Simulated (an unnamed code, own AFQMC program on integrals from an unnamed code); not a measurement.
# ZrSi (singlet): AFQMC on the coupled-cluster ladder at distance Zr1–Si2 = 2.309 Å, def2-SVP

How near does AFQMC come to the top of the ladder for ZrSi (singlet)?

Method: def2-SVP, frozen cores; program: unnamed code, Gaussian basis, and an in-house AFQMC program on its integrals; all values are calculated.

To be run: PBE (unrestricted); r2SCAN (unrestricted); PBE0 (unrestricted); B3LYP (unrestricted); wB97M-V (unrestricted); B2PLYP (unrestricted); CCSD(T) on RHF; CCSDT(Q) on RHF; Phaseless AFQMC, CISD trial on RHF; UHF; CCSD(T) on UHF; CCSDT(Q) on UHF; Phaseless AFQMC, CISD trial on UHF; Phaseless AFQMC, single-determinant trial on UHF; Free-projection AFQMC, CISD trial on UHF; Phaseless AFQMC, CISD trial on UHF.

20 further runs of the same task are left out: 20 that didn't finish. Runs told in other sessions of the task aren't counted.

**1. The geometry**

The geometry derives from a PBE0/def2-TZVP stationary point (not a proven minimum). One bond is set to the value named and the two fragments are kept rigid. No spin-orbit coupling is included. Elements past krypton take def2 core potentials.

2 atoms, charge 0, spin multiplicity 1.

Atoms are counted from 1 here; the program's logs count them from 0.

Bond lengths: Zr1–Si2 2.309 Å.

Coordinates:

```tsv
atom	x (Å)	y (Å)	z (Å)
Zr1	0.00000	0.00000	0.00000
Si2	0.00000	0.00000	2.30894
```

**2. PBE (unrestricted)**

Input file in.yaml:

```yaml
crystal:
  periodic: [false, false, false]
  atoms:
    - {symbol: Zr, position_ang: [0.000000, 0.000000, 0.000000]}
    - {symbol: Si, position_ang: [0.000000, 0.000000, 2.308942]}
basis:
  gaussian: {orbitals: def2-SVP}
magnetization: {spin_polarized: true, initial_magnetization: 0}
hamiltonian: {xc: {name: PBE}}
output: {orbitals: {seedname: orbitals}}
```

The run is started by

```bash
> dft run in.yaml --threads 1 --pin off --events-out ev --progress --plain --max-ram 1382MiB
```

The log of the run:

```text
Functional definition: PBE
  name "PBE"
  cite "Perdew, Burke & Ernzerhof, Phys. Rev. Lett. 77, 3865 (1996) doi:10.1103/PhysRevLett.77.3865"
  parent pbe
  parameter kappa = 0.804
  parameter beta = 0.06672455060314922
  exchange = pbe_x(kappa = kappa, mu = beta*pi^2/3)
  correlation = pbe_c(beta = beta)
474 factors; their error is unknown
mean field evaluation 1: about -9141.4106 eV, gradient 2.4e1 eV
mean field evaluation 2: about -9092.9851 eV, gradient 6.2e1 eV
mean field evaluation 4: about -9125.3428 eV, gradient 4.7e1 eV
mean field evaluation 8: about -9146.5799 eV, gradient 8.6e-1 eV
mean field evaluation 16: about -9146.5646 eV, gradient 6.0e-1 eV
mean field evaluation 32: about -9146.5767 eV, gradient 1.5e-2 eV
mean field evaluation 64: about -9145.8428 eV, gradient 3.3e-1 eV
mean field evaluation 96: about -9146.5752 eV, gradient 2.3e-6 eV
mean field evaluation 128: about -9146.3239 eV, gradient 2.5e-2 eV
mean field evaluation 160: about -9146.3508 eV, gradient 3.6e-1 eV
mean field evaluation 192: about -9144.9211 eV, gradient 1.1e1 eV
mean field evaluation 224: about -9146.0389 eV, gradient 5.8e0 eV
mean field evaluation 256: about -9146.3628 eV, gradient 1.1e0 eV
mean field -9146.57683689 eV, -336.1304989832 hartree, gradient 8.9e-6 eV, S^2 0.457320; 21 other end points of the search recorded, 0 dependent functions left out
reference -9146.57686959 eV, -336.1305001848 hartree; 13, 13 occupied and 36, 36 virtual orbitals, 474 factors
Total energy: -9146.57686959 eV, -336.1305001848 hartree
```

Run time: 19 s. Hardware: 1 thread of Intel Xeon Platinum 8488C (Sapphire Rapids), shared host.

From the report: ⟨S²⟩ of the determinant 0.457 (pure singlet: 0.00).

**3. r2SCAN (unrestricted)**

Changes to in.yaml since step 2:

```diff
@@ -8,3 +8,2 @@
 magnetization: {spin_polarized: true, initial_magnetization: 0}
-hamiltonian: {xc: {name: PBE}}
-output: {orbitals: {seedname: orbitals}}
+hamiltonian: {xc: {name: r2SCAN}}
```

Same command.

The log of the run, cut to the lines that bear on the results:

```text
Functional definition: r2SCAN
  name "r2SCAN"
  cite "Furness, Kaplan, Ning, Perdew & Sun, J. Phys. Chem. Lett. 11, 8208 (2020) doi:10.1021/acs.jpclett.0c02405"
  cite "Furness, Kaplan, Ning, Perdew & Sun, J. Phys. Chem. Lett. 11, 9248 (2020) doi:10.1021/acs.jpclett.0c03077"
  parent r2scan
[...]
474 factors; their error is unknown
[...]
mean field -9149.84030731 eV, -336.2504293092 hartree, gradient 5.1e-6 eV, S^2 0.879299; 33 other end points of the search recorded, 0 dependent functions left out
reference -9149.84033610 eV, -336.2504303672 hartree; 13, 13 occupied and 36, 36 virtual orbitals, 474 factors
Total energy: -9149.84033610 eV, -336.2504303672 hartree
```

Wall time 83 s (1 thread of Intel Xeon Platinum 8488C (Sapphire Rapids), shared host).

From the report: ⟨S²⟩ of the determinant 0.879 (pure singlet: 0.00). The determinant of r2SCAN (⟨S²⟩ 0.88) is far from a pure spin state, so its energy mixes those of several spin states; that is harmless only where they are near-degenerate.

**4. PBE0 (unrestricted)**

Changes to in.yaml since step 3:

```diff
@@ -8,2 +8,3 @@
 magnetization: {spin_polarized: true, initial_magnetization: 0}
-hamiltonian: {xc: {name: r2SCAN}}
+hamiltonian: {xc: {name: PBE0}}
+output: {orbitals: {seedname: orbitals}}
```

Launched as before.

The log of the run, cut to the lines that bear on the results:

```text
Functional definition: PBE0
  name "PBE0"
  cite "Adamo & Barone, J. Chem. Phys. 110, 6158 (1999) doi:10.1063/1.478522"
  cite "Perdew, Burke & Ernzerhof, Phys. Rev. Lett. 77, 3865 (1996) doi:10.1103/PhysRevLett.77.3865"
  parent pbe
[...]
496 factors; integrals over basis functions are off by at most 8.3e-4 eV
[...]
mean field -9146.31733868 eV, -336.1209626000 hartree, gradient 1.5e-6 eV, S^2 0.692004; 11 other end points of the search recorded, 0 dependent functions left out
reference -9146.31736347 eV, -336.1209635111 hartree; 13, 13 occupied and 36, 36 virtual orbitals, 496 factors
Total energy: -9146.31736347 eV, -336.1209635111 hartree
```

It took 14 s on 1 thread of Intel Xeon Platinum 8488C (Sapphire Rapids), shared host.

From the report: ⟨S²⟩ of the determinant 0.692 (pure singlet: 0.00). The determinant of PBE0 (⟨S²⟩ 0.69) is far from a pure spin state, so its energy mixes those of several spin states; that is harmless only where they are near-degenerate.

**5. B3LYP (unrestricted)**

Changes to in.yaml since step 4:

```diff
@@ -8,3 +8,2 @@
 magnetization: {spin_polarized: true, initial_magnetization: 0}
-hamiltonian: {xc: {name: PBE0}}
-output: {orbitals: {seedname: orbitals}}
+hamiltonian: {xc: {name: B3LYP}}
```

The command is unchanged.

The log of the run, cut to the lines that bear on the results:

```text
Functional definition: B3LYP
  name "B3LYP"
  cite "Stephens, Devlin, Chabalowski & Frisch, J. Phys. Chem. 98, 11623 (1994) doi:10.1021/j100096a001"
  cite "Becke, Phys. Rev. A 38, 3098 (1988) doi:10.1103/PhysRevA.38.3098"
  cite "Lee, Yang & Parr, Phys. Rev. B 37, 785 (1988) doi:10.1103/PhysRevB.37.785"
  cite "Vosko, Wilk & Nusair, Can. J. Phys. 58, 1200 (1980) doi:10.1139/p80-159"
[...]
496 factors; integrals over basis functions are off by at most 8.3e-4 eV
[...]
mean field -9150.93272023 eV, -336.2905747434 hartree, gradient 3.8e-6 eV, S^2 0.476372; 10 other end points of the search recorded, 0 dependent functions left out
reference -9150.93289624 eV, -336.2905812119 hartree; 13, 13 occupied and 36, 36 virtual orbitals, 496 factors
Total energy: -9150.93289624 eV, -336.2905812119 hartree
```

It took 14 s on 1 thread of Intel Xeon Platinum 8488C (Sapphire Rapids), shared host.

From the report: ⟨S²⟩ of the determinant 0.476 (pure singlet: 0.00).

**6. wB97M-V (unrestricted)**

Changes to in.yaml since step 5:

```diff
@@ -8,2 +8,3 @@
 magnetization: {spin_polarized: true, initial_magnetization: 0}
-hamiltonian: {xc: {name: B3LYP}}
+hamiltonian: {xc: {name: wB97M-V}}
+output: {orbitals: {seedname: orbitals}}
```

The command is unchanged.

The log of the run, cut to the lines that bear on the results:

```text
Functional definition: wB97M-V
  name "wB97M-V"
  cite "Mardirossian & Head-Gordon, J. Chem. Phys. 144, 214110 (2016) doi:10.1063/1.4952647"
  cite "Becke, J. Chem. Phys. 107, 8554 (1997) doi:10.1063/1.475007"
  cite "Vydrov & Van Voorhis, J. Chem. Phys. 133, 244103 (2010) doi:10.1063/1.3521275"
  # Of w^i u^j: cxij and so on, Table III.
[...]
  gx(w, u) = 1 - cx + cx01*u + cx10*w
  gss(w, u) = css00 + css04*u^4 + css10*w + css20*w^2 + css43*w^4*u^3
  gos(w, u) = cos00 + cos10*w + (cos20 + cos21*u)*w^2 + (cos60 + cos61*u)*w^6
[...]
      + integral(e_c_pw_mod_opposite_spin*gos(b97_w_opposite, b97_u_opposite)) + vv10(b, c)
496 factors; integrals over basis functions are off by at most 8.3e-4 eV
160 factors; integrals over basis functions are off by at most 6.1e-5 eV
[...]
mean field -9146.82175137 eV, -336.1394994242 hartree, gradient 6.3e-6 eV, S^2 0.195562; 4 other end points of the search recorded, 0 dependent functions left out
reference -9146.82178691 eV, -336.1395007305 hartree; 13, 13 occupied and 36, 36 virtual orbitals, 496 factors
Total energy: -9146.82178691 eV, -336.1395007305 hartree
```

Run time: 17 s. Hardware: 1 thread of Intel Xeon Platinum 8488C (Sapphire Rapids), shared host; peak memory 0.3 GiB.

From the report: ⟨S²⟩ of the determinant 0.196 (pure singlet: 0.00).

**7. B2PLYP (unrestricted)**

Changes to in.yaml since step 6:

```diff
@@ -8,3 +8,3 @@
 magnetization: {spin_polarized: true, initial_magnetization: 0}
-hamiltonian: {xc: {name: wB97M-V}}
-output: {orbitals: {seedname: orbitals}}
+hamiltonian: {xc: {name: B2PLYP}}
+correlation: {electrons: outside_noble_gas}
```

The command is unchanged.

The log of the run, cut to the lines that bear on the results:

```text
Functional definition: B2PLYP
  name "B2PLYP"
  cite "Grimme, J. Chem. Phys. 124, 034108 (2006) doi:10.1063/1.2148954"
  cite "Becke, Phys. Rev. A 38, 3098 (1988) doi:10.1103/PhysRevA.38.3098"
  cite "Lee, Yang & Parr, Phys. Rev. B 37, 785 (1988) doi:10.1103/PhysRevB.37.785"
[...]
496 factors; integrals over basis functions are off by at most 8.3e-4 eV
[...]
mean field -9140.49522764 eV, -335.9070039656 hartree, gradient 2.7e-6 eV, S^2 1.411300; 21 other end points of the search recorded, 0 dependent functions left out
9 core orbitals not correlated: weight in the atoms' cores, before any rotation towards them, 0.997 or more for the frozen orbitals, at most 0.002 for the correlated occupied ones
reference -9140.49533844 eV, -335.9070080375 hartree; 4, 4 occupied and 36, 36 virtual orbitals, 496 factors
second order -5.43661189 eV of doubles, -0.00000000 eV of singles
Total energy: -9141.96322365 eV, -335.9609518240 hartree
```

Run time: 25 s. Hardware: 1 thread of Intel Xeon Platinum 8488C (Sapphire Rapids), shared host.

From the report: ⟨S²⟩ of the determinant 1.411 (pure singlet: 0.00). The determinant of B2PLYP (⟨S²⟩ 1.41) is far from a pure spin state, so its energy mixes those of several spin states; that is harmless only where they are near-degenerate.

**8. CCSD(T) on RHF**

Input file in.yaml:

```yaml
crystal:
  periodic: [false, false, false]
  atoms:
    - {symbol: Zr, position_ang: [0.000000, 0.000000, 0.000000]}
    - {symbol: Si, position_ang: [0.000000, 0.000000, 2.308942]}
basis:
  gaussian: {orbitals: def2-SVP}
magnetization: {spin_polarized: false}
correlation: {method: ccsd_t, electrons: outside_noble_gas, hamiltonian_folder: ham}
```

The command is unchanged.

The log of the run, cut to the lines that bear on the results:

```text
Functional definition: HF
  name "HF"
  cite "Fock, Z. Phys. 61, 126 (1930) doi:10.1007/BF01340294"
  parent pbe
[...]
496 factors; integrals over basis functions are off by at most 8.3e-4 eV
[...]
mean field -9119.93826081 eV, -335.1515493684 hartree, gradient 3.0e-6 eV, S^2 0.000000; 16 other end points of the search recorded, 0 dependent functions left out; unrestricted orbitals would lower it
[...]
determinant -9119.93826081 eV, -335.1515493684 hartree, with singles and doubles -9125.57697305 eV, -335.3587682213 hartree
determinant -9119.39087740 eV, -335.1314333995 hartree, with singles and doubles -9124.36546835 eV, -335.3142462447 hartree
determinant -9118.46628857 eV, -335.0974553864 hartree, with singles and doubles -9124.04414765 eV, -335.3024379269 hartree
determinant -9117.79218315 eV, -335.0726824693 hartree, with singles and doubles -9122.52073797 eV, -335.2464536538 hartree
determinant -9117.45752636 eV, -335.0603840591 hartree, with singles and doubles -9122.33491609 eV, -335.2396248255 hartree
determinant -9117.22811945 eV, -335.0519535105 hartree, with singles and doubles -9122.20582703 eV, -335.2348808902 hartree
determinant -9115.76289636 eV, -334.9981075551 hartree, with singles and doubles -9120.24507026 eV, -335.1628244078 hartree
[...]
unrestricted determinant -9121.55251063 eV, -335.2108719553 hartree, S^2 2.3773
9 core orbitals not correlated: weight in the atoms' cores, before any rotation towards them, 0.998 or more for the frozen orbitals, at most 0.001 for the correlated occupied ones
reference -9119.93826081 eV, -335.1515493684 hartree; 4, 4 occupied and 36, 36 virtual orbitals, 496 factors
second order -5.66396886 eV of doubles, -0.00000000 eV of singles
cycle   1  -5.63496335 eV  change    3.7e-3 eV  update   2.7e-3
[...]
cycle  10  -5.63519692 eV  change    4.5e-6 eV  update   6.3e-6
perturbative correction -0.51299154 eV, -0.0188520912 hartree
Total energy: -9126.08644926 eV, -335.3774911266 hartree
```

Run time: 7.5 s. Hardware: 1 thread of Intel Xeon Platinum 8488C (Sapphire Rapids), shared host.

From the report: correlation -6.1482 eV; T1 0.043; largest double amplitude 0.18.

This run also writes the integrals to the folder ham.

**9. CCSDT(Q) on RHF**

Changes to in.yaml since step 8:

```diff
@@ -8,2 +8,2 @@
 magnetization: {spin_polarized: false}
-correlation: {method: ccsd_t, electrons: outside_noble_gas, hamiltonian_folder: ham}
+correlation: {method: ccsdt_q, electrons: outside_noble_gas}
```

Launched as before.

The log of the run, cut to the lines that bear on the results:

```text
Functional definition: HF
  name "HF"
  cite "Fock, Z. Phys. 61, 126 (1930) doi:10.1007/BF01340294"
  parent pbe
[...]
800 factors; integrals over basis functions are off by at most 1.9e-7 eV
[...]
mean field -9119.93827177 eV, -335.1515497715 hartree, gradient 2.6e-6 eV, S^2 0.000000; 16 other end points of the search recorded, 0 dependent functions left out; unrestricted orbitals would lower it
determinant -9119.93827177 eV, -335.1515497715 hartree, with singles and doubles -9125.57697972 eV, -335.3587684664 hartree
determinant -9119.39088213 eV, -335.1314335733 hartree, with singles and doubles -9124.36547773 eV, -335.3142465897 hartree
determinant -9118.46629866 eV, -335.0974557572 hartree, with singles and doubles -9124.04415112 eV, -335.3024380546 hartree
determinant -9117.79219532 eV, -335.0726829164 hartree, with singles and doubles -9122.52075115 eV, -335.2464541382 hartree
determinant -9117.45753799 eV, -335.0603844865 hartree, with singles and doubles -9122.33492199 eV, -335.2396250426 hartree
determinant -9117.22814114 eV, -335.0519543076 hartree, with singles and doubles -9122.20584897 eV, -335.2348816965 hartree
determinant -9115.76290416 eV, -334.9981078418 hartree, with singles and doubles -9120.24507998 eV, -335.1628247652 hartree
[...]
unrestricted determinant -9121.55252131 eV, -335.2108723479 hartree, S^2 2.3773
9 core orbitals not correlated: weight in the atoms' cores, before any rotation towards them, 0.998 or more for the frozen orbitals, at most 0.001 for the correlated occupied ones
reference -9119.93827177 eV, -335.1515497715 hartree; 4, 4 occupied and 36, 36 virtual orbitals, 800 factors
second order -5.66397506 eV of doubles, -0.00000000 eV of singles
cycle   1  -5.06512674 eV  change    6.0e-1 eV  update   2.0e-1
[...]
cycle  29  -6.17952305 eV  change    4.1e-7 eV  update   6.4e-7
perturbative correction -0.10664047 eV, -0.0039189648 hartree
Total energy: -9126.22443529 eV, -335.3825620200 hartree
```

Run time: 13 s. Hardware: 1 thread of Intel Xeon Platinum 8488C (Sapphire Rapids), shared host.

From the report: correlation -6.2862 eV; T1 0.038; largest double amplitude 0.26.

**10. Phaseless AFQMC, CISD trial on RHF**

It reads the integrals that the CCSD(T) run on this determinant wrote.

The run is started by

```bash
> afqmc ham --method phaseless --trial cisd --walkers 60 --populations 1 --least-time 40 --time-step 0.005 --steps-per-block 50 --equilibration-blocks 40 --max-blocks 300 --target-error 0.00034 --factor-cut 1e-05 --seed 1072 --release-times 0.24,0.6,1.2,2,3,4.2 --release-step 0.04 --release-every 4 --taylor-order 6
```

The log of the run:

```text
orbitals 40  electrons 4 4  factors 323 of 496
reference energy -335.15154937 Eh
CCSD correlation -0.20708989 Eh in 17 cycles, weight of the determinant in the CISD state 0.7852
energy of the start -335.358639 Eh
 block  time / (1/Eh)  mean weight  energy / Eh
     1     0.250  1.0009  -335.355594
     2     0.500  1.0004  -335.356819
     3     0.750  0.9995  -335.358300
     4     1.000  1.0010  -335.360895
     5     1.250  0.9987  -335.364264
     6     1.500  0.9994  -335.361601
     7     1.750  0.9992  -335.361957
     8     2.000  1.0001  -335.364109
     9     2.250  1.0007  -335.366893
    10     2.500  0.9996  -335.369673
    17     4.250  1.0001  -335.382995
    25     6.250  0.9997  -335.373213
    33     8.250  1.0012  -335.383207
    41    10.250  0.9995  -335.379327
    49    12.250  1.0009  -335.381108
    57    14.250  0.9992  -335.369130
    65    16.250  0.9999  -335.363279
    73    18.250  0.9988  -335.388351
    81    20.250  1.0011  -335.367736
    89    22.250  1.0014  -335.364026
    97    24.250  1.0006  -335.368872
   105    26.250  1.0000  -335.363498
   113    28.250  1.0021  -335.364411
   121    30.250  1.0003  -335.361827
   129    32.250  0.9988  -335.378141
   137    34.250  0.9999  -335.381041
   145    36.250  1.0008  -335.371107
   153    38.250  0.9996  -335.373766
   161    40.250  0.9998  -335.382184
   169    42.250  1.0016  -335.375025
   177    44.250  0.9982  -335.375774
   185    46.250  1.0021  -335.399326
   193    48.250  1.0012  -335.372594
   201    50.250  0.9987  -335.381047
   209    52.250  1.0001  -335.373918
   217    54.250  0.9974  -335.361838
   225    56.250  1.0002  -335.367346
   233    58.250  0.9999  -335.377274
   241    60.250  0.9991  -335.383004
   249    62.250  1.0010  -335.384171
   257    64.250  0.9995  -335.389683
   265    66.250  0.9988  -335.373348
   273    68.250  1.0000  -335.394279
   281    70.250  1.0002  -335.383795
   289    72.250  0.9996  -335.375455
   297    74.250  1.0009  -335.379539
   305    76.250  1.0010  -335.373732
   313    78.250  1.0020  -335.391112
   321    80.250  1.0039  -335.362912
   329    82.250  1.0017  -335.373205
   337    84.250  0.9987  -335.366869
blocks merged  error / Eh  count
     1  0.000627  300
     2  0.000795  150
     4  0.000931  75
     8  0.000989  37
    16  0.000992  18
    32  0.001149  9
released: time / (1/Eh)  energy / Eh  error  mean overlap
  0.24  -335.374854  0.001371  1.0021
  0.60  -335.377716  0.001511  0.9999
  1.20  -335.378222  0.001503  1.0124
  2.00  -335.381855  0.002596  1.0315
  3.00  -335.382631  0.002406  1.0229
  4.20  -335.382770  0.004204  1.0683
energy -335.375491 +/- 0.000992 Eh
```

Energy -9126.0320 ± 0.0270 eV. Caveats: constraint bias not in the error; error above the target.

**11. UHF**

Input file in.yaml:

```yaml
crystal:
  periodic: [false, false, false]
  atoms:
    - {symbol: Zr, position_ang: [0.000000, 0.000000, 0.000000]}
    - {symbol: Si, position_ang: [0.000000, 0.000000, 2.308942]}
basis:
  gaussian: {orbitals: def2-SVP}
magnetization: {spin_polarized: true, initial_magnetization: 0}
hamiltonian: {xc: hf}
output: {orbitals: {seedname: orbitals}}
```

The run is started by

```bash
> dft run in.yaml --threads 1 --pin off --events-out ev --progress --plain --max-ram 1382MiB
```

The log of the run, cut to the lines that bear on the results:

```text
Functional definition: HF
  name "HF"
  cite "Fock, Z. Phys. 61, 126 (1930) doi:10.1007/BF01340294"
  parent pbe
[...]
496 factors; integrals over basis functions are off by at most 8.3e-4 eV
[...]
mean field -9121.55251066 eV, -335.2108719565 hartree, gradient 5.2e-6 eV, S^2 2.377243; 18 other end points of the search recorded, 0 dependent functions left out
reference -9121.55251066 eV, -335.2108719565 hartree; 13, 13 occupied and 36, 36 virtual orbitals, 496 factors
Total energy: -9121.55251066 eV, -335.2108719565 hartree
```

Wall time 5.5 s (1 thread of Intel Xeon Platinum 8488C (Sapphire Rapids), shared host).

From the report: ⟨S²⟩ of the determinant 2.377 (pure singlet: 0.00). The determinant of HF (⟨S²⟩ 2.38) is far from a pure spin state, so its energy mixes those of several spin states; that is harmless only where they are near-degenerate.

[end of part 1 of 2]
